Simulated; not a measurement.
**Molecular dynamics of RbScW2O8**

Input:

```yaml
crystal:
  lattice:
    - [5.458626, -5.129461, 0.0]
    - [5.458626, 5.129461, 0.0]
    - [-4.786149, 0.0, 5.630393]
  atoms:
    - { symbol: Rb, position: [0.79834723, 0.20165289, 0.75000008] }
    - { symbol: Rb, position: [0.20165275, 0.79834709, 0.24999995] }
    - { symbol: Sc, position: [0.22606754, 0.77393177, 0.74999967] }
    - { symbol: Sc, position: [0.77393225, 0.2260679, 0.25000023] }
    - { symbol: W, position: [0.32254264, 0.29166157, 0.77281517] }
    - { symbol: W, position: [0.67745731, 0.70833847, 0.22718471] }
    - { symbol: W, position: [0.70833835, 0.67745738, 0.72718481] }
    - { symbol: W, position: [0.29166172, 0.32254262, 0.27281534] }
    - { symbol: O, position: [0.3891255, 0.2513435, 0.5617807] }
    - { symbol: O, position: [0.6108746, 0.74865656, 0.43821934] }
    - { symbol: O, position: [0.74865649, 0.6108746, 0.93821933] }
    - { symbol: O, position: [0.25134361, 0.38912536, 0.06178072] }
    - { symbol: O, position: [0.74179837, 0.94901071, 0.91134259] }
    - { symbol: O, position: [0.25820173, 0.05098937, 0.08865746] }
    - { symbol: O, position: [0.05098939, 0.25820153, 0.58865736] }
    - { symbol: O, position: [0.94901068, 0.74179862, 0.41134255] }
    - { symbol: O, position: [0.38112803, 0.60658702, 0.92818679] }
    - { symbol: O, position: [0.61887196, 0.39341312, 0.07181301] }
    - { symbol: O, position: [0.39341315, 0.61887199, 0.57181313] }
    - { symbol: O, position: [0.60658711, 0.38112809, 0.42818706] }
    - { symbol: O, position: [0.33127999, 0.0467141, 0.76982073] }
    - { symbol: O, position: [0.66871994, 0.95328587, 0.23017909] }
    - { symbol: O, position: [0.95328579, 0.66871997, 0.73017913] }
    - { symbol: O, position: [0.0467142, 0.33127999, 0.26982086] }
basis:
  ecutwfc: 420.0
kpoints:
  mp_grid: { grid: [2, 2, 2] }
hamiltonian:
  xc: pbe
scf:
  occupations: { method: fermi_dirac, width: 0.05 }
  lower_state_search: "off"
md:
  timestep: 1.5
  n_steps: 210
  ensemble: nvt_langevin
  temperature: 1440.0
  initial_velocities: maxwell_boltzmann
  seed: 511098
  friction: 0.02
```

Launched with:

```bash
$ dft run input.yaml --threads 2 --pin off --max-ram 5120MiB --backend cpu --events-out ev --progress --plain --runs-dir out
```

It goes on from the last frame of an earlier run, with new velocities.

Output, in part (step lines):

```
md step     0: t =     0.00 fs  T =  1380.0 K  F+E_penalty+E_count = -61443.65024870 eV  E_kin = 4.281091 eV  (10 SCF iters)
md step     1: t =     1.50 fs  T =  1404.9 K  F+E_penalty+E_count = -61443.74552795 eV  E_kin = 4.358437 eV  (10 SCF iters)
md step     2: t =     3.00 fs  T =  1321.5 K  F+E_penalty+E_count = -61443.72319730 eV  E_kin = 4.099607 eV  (10 SCF iters)
md step     3: t =     4.50 fs  T =  1298.3 K  F+E_penalty+E_count = -61443.59411474 eV  E_kin = 4.027783 eV  (11 SCF iters)
md step     4: t =     6.00 fs  T =  1169.3 K  F+E_penalty+E_count = -61443.39844045 eV  E_kin = 3.627547 eV  (11 SCF iters)
md step     5: t =     7.50 fs  T =  1149.3 K  F+E_penalty+E_count = -61443.15893705 eV  E_kin = 3.565303 eV  (8 SCF iters)
md step     6: t =     9.00 fs  T =  1085.3 K  F+E_penalty+E_count = -61442.89266383 eV  E_kin = 3.366934 eV  (7 SCF iters)
md step     7: t =    10.50 fs  T =   966.5 K  F+E_penalty+E_count = -61442.63183350 eV  E_kin = 2.998214 eV  (8 SCF iters)
[... lines left out ...]
md step   210: t =   315.00 fs  T =  1429.7 K  F+E_penalty+E_count = -61441.01192161 eV  E_kin = 4.435227 eV  (11 SCF iters)
```

The steps, from the saved trajectory:

| time (fs) | T (K) | potential energy less start (eV) |
| --- | --- | --- |
| 0.0 | 1380 | 0.000 |
| 10.5 | 966 | 1.018 |
| 21.0 | 912 | 1.990 |
| 31.5 | 1109 | 2.594 |
| 42.0 | 1310 | 2.303 |
| 52.5 | 1373 | 2.400 |
| 63.0 | 1546 | 1.634 |
| 73.5 | 1483 | 2.230 |
| 84.0 | 1270 | 2.169 |
| 94.5 | 1284 | 2.103 |
| 105.0 | 1375 | 2.056 |
| 115.5 | 1242 | 2.893 |
| 126.0 | 1224 | 3.551 |
| 136.5 | 1042 | 3.549 |
| 147.0 | 1408 | 3.379 |
| 157.5 | 1255 | 3.603 |
| 168.0 | 958 | 4.086 |
| 178.5 | 1409 | 3.964 |
| 189.0 | 1294 | 3.723 |
| 199.5 | 1264 | 3.662 |
| 210.0 | 1511 | 3.451 |
| 220.5 | 1414 | 3.450 |
| 231.0 | 1480 | 3.600 |
| 241.5 | 1372 | 3.789 |
| 252.0 | 1216 | 4.138 |
| 262.5 | 1446 | 3.714 |
| 273.0 | 1270 | 4.103 |
| 283.5 | 887 | 4.478 |
| 294.0 | 1051 | 3.948 |
| 304.5 | 1433 | 2.868 |
| 315.0 | 1430 | 2.638 |

All steps were run. The mean temperature of the second half is 11 % below the set value. A run of 0.32 ps of so small a system gives no equilibrium averages. Limits of this set-up: coarse k mesh.

Mean squared displacements from the first frame to the last, about the centre of mass: Rb 0.26 Å², Sc 0.17 Å², W 0.21 Å², O 0.35 Å².

Last frame:

```xyz
24
Lattice="5.4586 -5.1295 0.0000 5.4586 5.1295 0.0000 -4.7861 0.0000 5.6304" Properties=species:S:1:pos:R:3
Rb 2.138 -2.747 4.361
Rb 3.656 3.126 1.141
Sc 1.235 3.118 4.071
Sc 4.365 -2.400 1.400
W -0.703 0.216 4.314
W 6.625 0.335 0.969
W 4.245 0.638 3.936
W 1.785 -0.061 1.607
O 0.479 -0.639 3.311
O 5.334 1.114 2.497
O 2.779 -0.228 5.113
O 2.866 0.706 0.384
O 4.655 1.977 5.172
O 1.267 -1.345 0.510
O -0.758 2.037 3.546
O 6.554 -1.100 2.067
O 0.885 1.658 5.412
O 5.066 -0.830 0.056
O 2.780 1.556 3.237
O 3.228 -0.812 2.446
O -2.239 -0.217 3.571
O 8.027 1.386 1.739
O 5.289 -0.679 4.500
O 0.458 1.190 1.394
```

The run took 54 min on 2 threads of Intel(R) Xeon(R) Processor @ 2.50GHz (Skylake/Cascade Lake), on a shared host, peak memory 1.1 GiB.
